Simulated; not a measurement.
# GaN: symmetry broken, then relaxed, part 2 of 3

The task, for GaN: break the symmetry and see whether a relaxation comes back.

DFT PBE, scalar-relativistic, plane waves, PAW. The steps go on from the part before.

## Step 5: Relaxing from there

The COD entry's cell or inner coordinates are ideal or old and differ from later refinements, so a difference from it is no clean test against experiment.

input.yaml reads:

```yaml
crystal:
  lattice:
    - [3.6128785437, -0.0090035263, 0.5714876479]
    - [-1.8142365544, 2.4328525354, -0.4088764502]
    - [0.930990613, -0.2316226172, 5.2755486652]
  atoms:
    - { symbol: Ga, position: [0.3360499213, 0.6700408053, 0.9979867787] }
    - { symbol: Ga, position: [0.6673233864, 0.3327015243, 0.5014877983] }
    - { symbol: "N", position: [0.3290594565, 0.6640896011, 0.3740144261] }
    - { symbol: "N", position: [0.6675672358, 0.3331680693, 0.8765109969] }
basis:
  ecutwfc: 420
kpoints:
  mp_grid: { grid: [12, 12, 4] }
hamiltonian:
  xc: pbe
scf:
  occupations: { method: gaussian, width: 0.05 }
output:
  forces: true
  stress: true
  eigenvalues: true
relax:
  adjacent_minimum: "off"
  f_tol: 0.01
  max_steps: 80
  cell: { stress_tol: 0.1 }
```

Launch:

```bash
> dft run input.yaml --threads 2 --pin off --max-ram 5120MiB --backend cpu --events-out ev --progress --plain --runs-dir out
```

What it wrote:

```text
Warning: RAYON_NUM_THREADS=2 ignored (pool sized by the plan → 2); use --threads N
Engine: dft, aarch64-unknown-linux-gnu
Pseudopotentials: kind: paw
Pseudopotential: Ga, paw, valence charge 13, recommended cutoff 420 eV (normal), Ga.paw
Pseudopotential: N, paw, valence charge 5, recommended cutoff 420 eV (normal), N.paw
Functional definition: PBE
  parameter kappa = 0.804
  parameter beta = 0.06672455060314922
  exchange = pbe_x(kappa = kappa, mu = beta*pi^2/3)
  correlation = pbe_c(beta = beta)
Crystal: 4 atoms, lattice volume = 44.891 Å³
Basis set: ecut = 420 eV, 863 PW (Γ), exchange–correlation on 50×48×72 points (8 copies of the dense FFT grid, shifted against one another)
Bands: 22, of which v1, the nominal top of the filled ones, is band 18 counted from 1 (17 counted from 0)
Symmetry: 1 space group operations
Space group: P1 (ITA 1), of the structure as read, at distance tolerance 3.6e-5 Å
k-points: 292 of 576 (time reversal used)
Non-local potential: Ga, projectors of the file, l = 0: 2, l = 1: 2, l = 2: 3, l = 3: 1
Non-local potential: N, projectors of the file, l = 0: 2, l = 1: 2, l = 2: 1
PAW form: soft (Blöchl's): semilocal exchange-correlation on the pseudo side does not see the compensation charge
PAW one-centre angular grid: Ga, 590 points (default); XC on 64 Gauss nodes
PAW one-centre angular grid: N, 110 points (default); XC on 64 Gauss nodes
Initial density: superposition of atomic densities (neutral atoms: chi_scale 0, normalization atom), corrected by the library's trained network
Initial wavefunctions: pseudopotential atomic-orbital guess
Functional: x = pbe(κ = 0.804, μ = 0.2195149727645171), c = pbe(β = 0.06672455060314922)
SCF iter   1: F=—  HF=-8332.935196 eV  |F-HF|=—  |Δ(HF+E_count)|=         —  Δρ=4.05e-3  dr2=6.21e-3  ethr=1.77e-3  ⟨swp⟩=5.5  Hψ=26969  notcnv=0
preconditioner: auto → none  [insulator: Δε(μ)=0.080 eV  Ē_g=15.986 eV  σ=0.050 eV  W_gap=0.73  n_scr=14 (ndim 8)  ℏωp=33.3 eV  f_vac=0.000  D(μ)=0.06/eV (n_scr^D=0)  ε∞_Penn≈5.3]
SCF iter   2: F=—  HF=-8332.934423 eV  |F-HF|=—  |Δ(HF+E_count)|=   7.73e-4  Δρ=1.48e-3  dr2=5.82e-4  ethr=1.73e-5  ⟨swp⟩=2.4  Hψ=13479  notcnv=0
SCF iter   3: F=—  HF=-8332.934537 eV  |F-HF|=—  |Δ(HF+E_count)|=   1.14e-4  Δρ=3.41e-4  dr2=2.85e-5  ethr=1.62e-6  ⟨swp⟩=2.9  Hψ=11706  notcnv=0
SCF iter   4: F=—  HF=-8332.934518 eV  |F-HF|=—  |Δ(HF+E_count)|=   1.91e-5  Δρ=1.25e-4  dr2=3.84e-6  ethr=7.90e-8  ⟨swp⟩=2.0  Hψ=11680  notcnv=0
SCF iter   5: F=—  HF=-8332.934518 eV  |F-HF|=—  |Δ(HF+E_count)|=   4.25e-7  Δρ=2.67e-5  dr2=1.49e-7  ethr=1.07e-8  ⟨swp⟩=2.0  Hψ=11680  notcnv=0
SCF iter   6: F=-8332.934518 eV  HF=-8332.934518 eV  |F-HF|=4.25e-9  |Δ(HF+E_count)|=   2.09e-7  Δρ=5.62e-6  dr2=1.57e-8  ethr=2.78e-10  ⟨swp⟩=5.0  Hψ=28065  notcnv=0
SCF 1 converged in 6 iterations: F = -8332.934518 eV  dr2 = 1.57e-8
relax step   1: F+E_penalty+E_count = -8332.93451818 eV  Δ(F+E_penalty+E_count) = +0.000e0 eV  max|allowed force component| = 3.483e0 eV/Å  Δτ_max = 0.0000 Å  P = +20.561 GPa  Ω = 44.891 Å³  (6 SCF iters, dr2 threshold 1.00e-7 eV, accepted)
Crystal: 4 atoms, lattice volume = 46.824 Å³
Basis set: ecut = 420 eV, 899 PW (Γ), exchange–correlation on 50×48×72 points (8 copies of the dense FFT grid, shifted against one another)
Initial density: handed on by an earlier stage of this run
Initial wavefunctions: those handed on with the density
iter 1 solved again at ethr=9.90e-5 eV; its pass at ethr=3.10e-3 eV (dr2=3.56e-2 eV) is discarded
SCF iter   1: F=—  HF=-8334.180769 eV  |F-HF|=—  |Δ(HF+E_count)|=         —  Δρ=1.06e-2  dr2=3.56e-2  ethr=9.90e-5  ⟨swp⟩=1.9  Hψ=49086  notcnv=0
preconditioner: auto → none  [insulator: Δε(μ)=0.378 eV  Ē_g=16.001 eV  σ=0.050 eV  W_gap=1.00  n_scr=14 (ndim 8)  ℏωp=32.6 eV  f_vac=0.003  D(μ)=0.00/eV (n_scr^D=0)  ε∞_Penn≈5.1]
SCF iter   2: F=—  HF=-8334.172980 eV  |F-HF|=—  |Δ(HF+E_count)|=   7.79e-3  Δρ=4.25e-3  dr2=4.08e-3  ethr=9.89e-5  ⟨swp⟩=2.0  Hψ=9040  notcnv=0
SCF iter   3: F=—  HF=-8334.173004 eV  |F-HF|=—  |Δ(HF+E_count)|=   2.40e-5  Δρ=7.42e-4  dr2=1.06e-4  ethr=1.13e-5  ⟨swp⟩=2.0  Hψ=11654  notcnv=0
SCF iter   4: F=—  HF=-8334.173048 eV  |F-HF|=—  |Δ(HF+E_count)|=   4.44e-5  Δρ=2.03e-4  dr2=3.74e-5  ethr=2.94e-7  ⟨swp⟩=2.0  Hψ=11678  notcnv=0
SCF iter   5: F=—  HF=-8334.173038 eV  |F-HF|=—  |Δ(HF+E_count)|=   9.41e-6  Δρ=7.04e-5  dr2=1.97e-6  ethr=1.04e-7  ⟨swp⟩=2.0  Hψ=11031  notcnv=0
SCF iter   6: F=-8334.173039 eV  HF=-8334.173039 eV  |F-HF|=7.13e-9  |Δ(HF+E_count)|=   1.68e-7  Δρ=1.96e-5  dr2=8.53e-8  ethr=1.11e-9  ⟨swp⟩=8.0  Hψ=36469  notcnv=0
SCF 2 converged in 6 iterations: F = -8334.173039 eV  dr2 = 8.53e-8
relax step   2: F+E_penalty+E_count = -8334.17303864 eV  Δ(F+E_penalty+E_count) = -1.239e0 eV  max|allowed force component| = 2.147e0 eV/Å  Δτ_max = 0.0331 Å  P = +8.049 GPa  Ω = 46.824 Å³  energy of the carried Pulay correction = -5.864e-3 eV  (6 SCF iters, dr2 threshold 4.00e-7 eV, accepted)
Crystal: 4 atoms, lattice volume = 46.810 Å³
Basis set: ecut = 420 eV, 919 PW (Γ), exchange–correlation on 50×48×72 points (8 copies of the dense FFT grid, shifted against one another)
iter 1 solved again at ethr=3.95e-5 eV; its pass at ethr=3.10e-3 eV (dr2=1.42e-2 eV) is discarded
SCF iter   1: F=—  HF=-8334.974200 eV  |F-HF|=—  |Δ(HF+E_count)|=         —  Δρ=7.14e-3  dr2=1.44e-2  ethr=3.95e-5  ⟨swp⟩=1.6  Hψ=49333  notcnv=0
preconditioner: auto → none  [insulator: Δε(μ)=0.865 eV  Ē_g=16.175 eV  σ=0.050 eV  W_gap=1.00  n_scr=14 (ndim 8)  ℏωp=32.6 eV  f_vac=0.003  D(μ)=0.00/eV (n_scr^D=0)  ε∞_Penn≈5.1]
SCF iter   2: F=—  HF=-8334.971206 eV  |F-HF|=—  |Δ(HF+E_count)|=   2.99e-3  Δρ=3.13e-3  dr2=2.15e-3  ethr=3.95e-5  ⟨swp⟩=3.0  Hψ=12787  notcnv=0
SCF iter   3: F=—  HF=-8334.971277 eV  |F-HF|=—  |Δ(HF+E_count)|=   7.15e-5  Δρ=5.44e-4  dr2=1.18e-4  ethr=5.96e-6  ⟨swp⟩=3.0  Hψ=12712  notcnv=0
SCF iter   4: F=—  HF=-8334.971282 eV  |F-HF|=—  |Δ(HF+E_count)|=   4.23e-6  Δρ=1.74e-4  dr2=1.86e-5  ethr=3.28e-7  ⟨swp⟩=2.6  Hψ=14158  notcnv=0
SCF iter   5: F=—  HF=-8334.971278 eV  |F-HF|=—  |Δ(HF+E_count)|=   3.61e-6  Δρ=5.13e-5  dr2=4.84e-7  ethr=5.18e-8  ⟨swp⟩=2.0  Hψ=11132  notcnv=0
SCF iter   6: F=-8334.971278 eV  HF=-8334.971278 eV  |F-HF|=5.31e-8  |Δ(HF+E_count)|=   3.89e-7  Δρ=1.19e-5  dr2=3.44e-8  ethr=1.11e-9  ⟨swp⟩=7.7  Hψ=35257  notcnv=0
SCF 3 converged in 6 iterations: F = -8334.971278 eV  dr2 = 3.44e-8
relax step   3: F+E_penalty+E_count = -8334.97127829 eV  Δ(F+E_penalty+E_count) = -7.982e-1 eV  max|allowed force component| = 9.877e-1 eV/Å  Δτ_max = 0.0184 Å  P = +3.132 GPa  Ω = 46.810 Å³  energy of the carried Pulay correction = -5.822e-3 eV  (6 SCF iters, dr2 threshold 4.00e-7 eV, accepted)
[... from here on, the SCF cycles and remarks between the steps are left out ...]
relax step   4: F+E_penalty+E_count = -8335.49145552 eV  Δ(F+E_penalty+E_count) = -5.202e-1 eV  max|allowed force component| = 5.855e-1 eV/Å  Δτ_max = 0.0434 Å  P = +2.663 GPa  Ω = 46.176 Å³  energy of the carried Pulay correction = -3.927e-3 eV  (7 SCF iters, dr2 threshold 4.00e-7 eV, accepted)
relax step   5: F+E_penalty+E_count = -8335.72050976 eV  Δ(F+E_penalty+E_count) = -2.291e-1 eV  max|allowed force component| = 2.709e-2 eV/Å  Δτ_max = 0.0144 Å  P = -0.060 GPa  Ω = 46.416 Å³  energy of the carried Pulay correction = -4.648e-3 eV  (7 SCF iters, dr2 threshold 4.00e-7 eV, accepted)
relax step   6: F+E_penalty+E_count = -8335.72198639 eV  Δ(F+E_penalty+E_count) = -1.477e-3 eV  max|allowed force component| = 5.813e-3 eV/Å  Δτ_max = 0.0043 Å  P = -0.079 GPa  Ω = 46.398 Å³  energy of the carried Pulay correction = -4.594e-3 eV  (4 SCF iters, dr2 threshold 4.00e-7 eV, accepted)
relax step   7: F+E_penalty+E_count = -8335.72205089 eV  Δ(F+E_penalty+E_count) = -6.450e-5 eV  max|allowed force component| = 6.519e-4 eV/Å  Δτ_max = 0.0006 Å  P = -0.011 GPa  Ω = 46.381 Å³  energy of the carried Pulay correction = -4.544e-3 eV  (4 SCF iters, dr2 threshold 4.07e-8 eV, accepted)
relax step   8: F+E_penalty+E_count = -8335.82342568 eV  Δ(F+E_penalty+E_count) = -1.014e-1 eV  max|allowed force component| = 2.600e-2 eV/Å  Δτ_max = 0.0000 Å  P = +2.457 GPa  Ω = 46.381 Å³  stress off target by 4.94e0 GPa  SCF on the basis re-selected at this cell (its energy is not comparable with the rows above)  (9 SCF iters)
relax step   9: F+E_penalty+E_count = -8335.83488823 eV  Δ(F+E_penalty+E_count) = -1.146e-2 eV  max|allowed force component| = 4.000e-3 eV/Å  Δτ_max = 0.0068 Å  P = +0.096 GPa  Ω = 47.003 Å³  energy of the carried Pulay correction = -2.066e-3 eV  (6 SCF iters, dr2 threshold 4.00e-7 eV, accepted)
relax step  10: F+E_penalty+E_count = -8335.83488570 eV  Δ(F+E_penalty+E_count) = +2.530e-6 eV  max|allowed force component| = 3.995e-4 eV/Å  Δτ_max = 0.0009 Å  P = -0.001 GPa  Ω = 47.029 Å³  energy of the carried Pulay correction = -2.158e-3 eV  (4 SCF iters, dr2 threshold 2.81e-7 eV, accepted)
iter 1 solved again at ethr=3.54e-8 eV; its pass at ethr=3.10e-3 eV (dr2=1.27e-5 eV) is discarded
SCF iter   1: F=—  HF=-8335.836444 eV  |F-HF|=—  |Δ(HF+E_count)|=         —  Δρ=4.42e-4  dr2=2.90e-6  ethr=3.54e-8  ⟨swp⟩=3.2  Hψ=44590  notcnv=0
preconditioner: auto → Resta (q_TF=auto, 2.609 Å⁻¹)  ε∞=4.9  [insulator: Δε(μ)=1.710 eV  Ē_g=16.382 eV  σ=0.050 eV  W_gap=1.00  n_scr=22 (ndim 8)  ℏωp=32.5 eV  f_vac=0.012  D(μ)=0.00/eV (n_scr^D=0)  ε∞_Penn≈4.9]
SCF iter   2: F=—  HF=-8335.837120 eV  |F-HF|=—  |Δ(HF+E_count)|=   6.76e-4  Δρ=2.25e-4  dr2=8.32e-7  ethr=8.07e-9  ⟨swp⟩=3.0  Hψ=11680  notcnv=0
SCF iter   3: F=—  HF=-8335.837338 eV  |F-HF|=—  |Δ(HF+E_count)|=   2.18e-4  Δρ=4.99e-5  dr2=5.89e-8  ethr=2.31e-9  ⟨swp⟩=2.9  Hψ=11787  notcnv=0
SCF iter   4: F=—  HF=-8335.837349 eV  |F-HF|=—  |Δ(HF+E_count)|=   1.06e-5  Δρ=4.51e-6  dr2=3.15e-9  ethr=1.64e-10  ⟨swp⟩=2.0  Hψ=11680  notcnv=0
SCF iter   5: F=—  HF=-8335.837349 eV  |F-HF|=—  |Δ(HF+E_count)|=   2.26e-8  Δρ=2.11e-6  dr2=6.99e-10  ethr=8.75e-12  ⟨swp⟩=2.0  Hψ=10851  notcnv=0
SCF iter   6: F=-8335.837349 eV  HF=-8335.837349 eV  |F-HF|=5.82e-11  |Δ(HF+E_count)|=   1.29e-8  Δρ=4.62e-7  dr2=1.29e-10  ethr=1.00e-12  ⟨swp⟩=4.0  Hψ=23360  notcnv=0
SCF 11 converged in 6 iterations: F = -8335.837349 eV  dr2 = 1.29e-10
relax step  11: F+E_penalty+E_count = -8335.83734897 eV  Δ(F+E_penalty+E_count) = -2.463e-3 eV  max|allowed force component| = 4.423e-4 eV/Å  Δτ_max = 0.0000 Å  P = +0.012 GPa  Ω = 47.029 Å³  stress off target by 9.19e-2 GPa  SCF on the basis re-selected at this cell (its energy is not comparable with the rows above)  (6 SCF iters)
basis re-selected at this cell: Δ(F+E_penalty+E_count) = -2.463e-3 eV, ΔP = +0.013 GPa vs the last step (what re-selecting the basis moved, of the pressure what is left beyond the Pulay correction that the steps carried, after the strain that the cell walked since its last selection, with what the two solves' SCF thresholds leave and, on support functions, any second-order correction that the steps lacked; it is no measure of the basis error at this ecutwfc). This SCF's stress stands 9.19e-2 GPa from its target on what of the cell is left free (relax.cell.stress_tol is 1.00e-1 GPa) and its largest allowed force component is 4.42e-4 eV/Å (relax.f_tol is 1.00e-2 eV/Å): within both
SCF converged after 6 iterations
Free energy (F): -8335.837349 eV
Harris-Foulkes:  -8335.837349 eV  (|F-HF|=5.82e-11)
Internal energy: -8335.837349 eV  (E = F + TS)
E sigma→0 (E₀):  -8335.837349 eV
Fermi energy:    10.118264 eV
--- Per-component energies (eV) ---
  E_band       = -24.058969
  E_kinetic    = 492.189552
  E_local      = -3949.548319  (includes V_loc(G=0)·N_el)
  E_nonlocal   = 948.673865
  E_hartree    = 1813.613231
  E_xc         = -256.805198
  E_vxc        = -267.228367  (∫ρ·V_xc dr)
  E_paw        = -4240.956294  (= ΣΔE_a)
  E_vpaw       = -875.372709  (= ΣTr[D̂ρ^β])
  E_aug_tail   = 0.000157  (compensation charges beyond the density's cutoff)
  E_ewald      = -3143.004344
  E_smearing   = -0.000000  (= −TS)
  E_closure    = 0.000000  (closes the sum)
  Σ components = -8335.837349   (vs F -8335.837349, Δ=0.00e0)
--- Forces (eV/Å), atoms counted from 1 ---
  atom   1  Ga    -0.00044235    -0.00000492     0.00038400
  atom   2  Ga    -0.00031999     0.00040130     0.00020343
  atom   3  N      0.00043459    -0.00024430    -0.00024642
  atom   4  N      0.00032752    -0.00015169    -0.00034199
  max |Σ_I F_I| component: 9.81e-7 eV/Å
--- Stress (GPa, compression-positive) ---
       -0.023657      -0.017645      -0.049668
       -0.017645       0.051476       0.041082
       -0.049668       0.041082       0.007625
  P = ⅓ Tr σ = 0.0118 GPa (0.118 kbar)
--- Band table (eV; the first three rows and the last of 292) ---
  k-point 0: bands = ["-6.4718", "-5.6698", "-4.2020", "-4.1882", "-4.1879", "-4.1329", "-4.1326", "-3.9597", "-3.9596", "-3.8702", "-3.8701", "-2.6156", "2.4014", "8.2647", "8.2678", "9.2260", "9.2610", "9.2631", "10.9731", "13.3297", "18.2834", "18.9955"]
  k-point 1: bands = ["-6.3089", "-5.7284", "-4.1848", "-4.1845", "-4.1453", "-4.1451", "-4.1401", "-3.9422", "-3.9421", "-3.8793", "-3.8792", "-3.1291", "3.3900", "7.7167", "8.4043", "8.4074", "9.1093", "9.1116", "12.1970", "13.4349", "17.8981", "18.6283"]
  k-point 2: bands = ["-5.9617", "-5.9616", "-4.1695", "-4.1695", "-4.1691", "-4.1691", "-3.9069", "-3.9068", "-3.9066", "-3.9066", "-3.8329", "-3.8329", "5.4691", "5.4691", "8.7498", "8.7501", "8.7529", "8.7531", "13.3214", "13.3215", "17.5778", "17.5779"]
  k-point 291: bands = ["-5.5563", "-5.5562", "-4.1417", "-4.1415", "-4.0325", "-4.0322", "-3.9301", "-3.9298", "-3.8709", "-3.8706", "-2.4876", "-2.4849", "2.8193", "2.8243", "7.3932", "7.3936", "7.4284", "7.4353", "13.5723", "13.5761", "16.8378", "16.8480"]
--- Relaxed structure (9 steps of the walk, 9 accepted, 2 SCFs on fresh bases) ---
  F+E_penalty+E_count = -8335.83734897 eV   max|allowed force component| = 4.423e-4 eV/Å   (the final SCF, on the basis selected at the relaxed cell)
  cell:  # Å, volume = 47.0287 Å³
    - [3.2188889288474662, 0.0002627561996096789, 0.0008866234673654549]
    - [-1.6092019076504225, 2.786522079862286, -0.0010667985169445227]
    - [0.0014090997756344148, -0.0012059876542407366, 5.242930776441173]
  atoms:
    - { symbol: Ga, position: [0.3333150445243058, 0.6666901857906927, 0.9991344074925357] }
    - { symbol: Ga, position: [0.6666569570055663, 0.33336904585041954, 0.49913577487383354] }
    - { symbol: N, position: [0.33327557517140705, 0.6665615749053266, 0.37586441530298353] }
    - { symbol: N, position: [0.6667524232987209, 0.3333791934535606, 0.8758654023306468] }
```

Run time: 3.2 min. Hardware: 2 threads of Arm Neoverse V2, shared host; peak memory 0.6 GiB.

Relaxation path:

| step | E - E(step 1) (eV/cell) | largest force component (eV/Å) | pressure (GPa) | volume (Å³) |
| --- | --- | --- | --- | --- |
| 1 | 0.0000 | 3.4828 | 20.56 | 44.89 |
| 2 | -1.2385 | 2.1470 | 8.05 | 46.82 |
| 3 | -2.0368 | 0.9877 | 3.13 | 46.81 |
| 4 | -2.5569 | 0.5855 | 2.66 | 46.18 |
| 5 | -2.7860 | 0.0271 | -0.06 | 46.42 |
| 6 | -2.7875 | 0.0058 | -0.08 | 46.40 |
| 7 | -2.7875 | 0.0007 | -0.01 | 46.38 |
| 8 | -2.8889 | 0.0260 | 2.46 | 46.38 |
| 9 | -2.9004 | 0.0040 | 0.10 | 47.00 |
| 10 | -2.9004 | 0.0004 | 0.00 | 47.03 |
| 11 | -2.9028 | 0.0004 | 0.01 | 47.03 |

Step 1 is the start. Steps 8, 11 each repeat the geometry before them on a plane-wave basis chosen anew, so the energy can jump there without any move.

|  | before | after | change |
| --- | --- | --- | --- |
| a (Å) | 3.658 | 3.219 | -12.0 % |
| b (Å) | 3.062 | 3.218 | +5.1 % |
| c (Å) | 5.362 | 5.243 | -2.2 % |
| α (°) | 105.58 | 90.04 | -14.7 % |
| β (°) | 71.02 | 89.97 | +26.7 % |
| γ (°) | 127.44 | 120.00 | -5.8 % |
| volume (Å³/atom) | 11.22 | 11.76 | +4.8 % |
| shortest distance (Å) | 1.705 | 1.967 | +15.3 % |
| space group (0.01 Å) | P1 | P6_3mc | changed |

(Continued in part 3 of 3.)
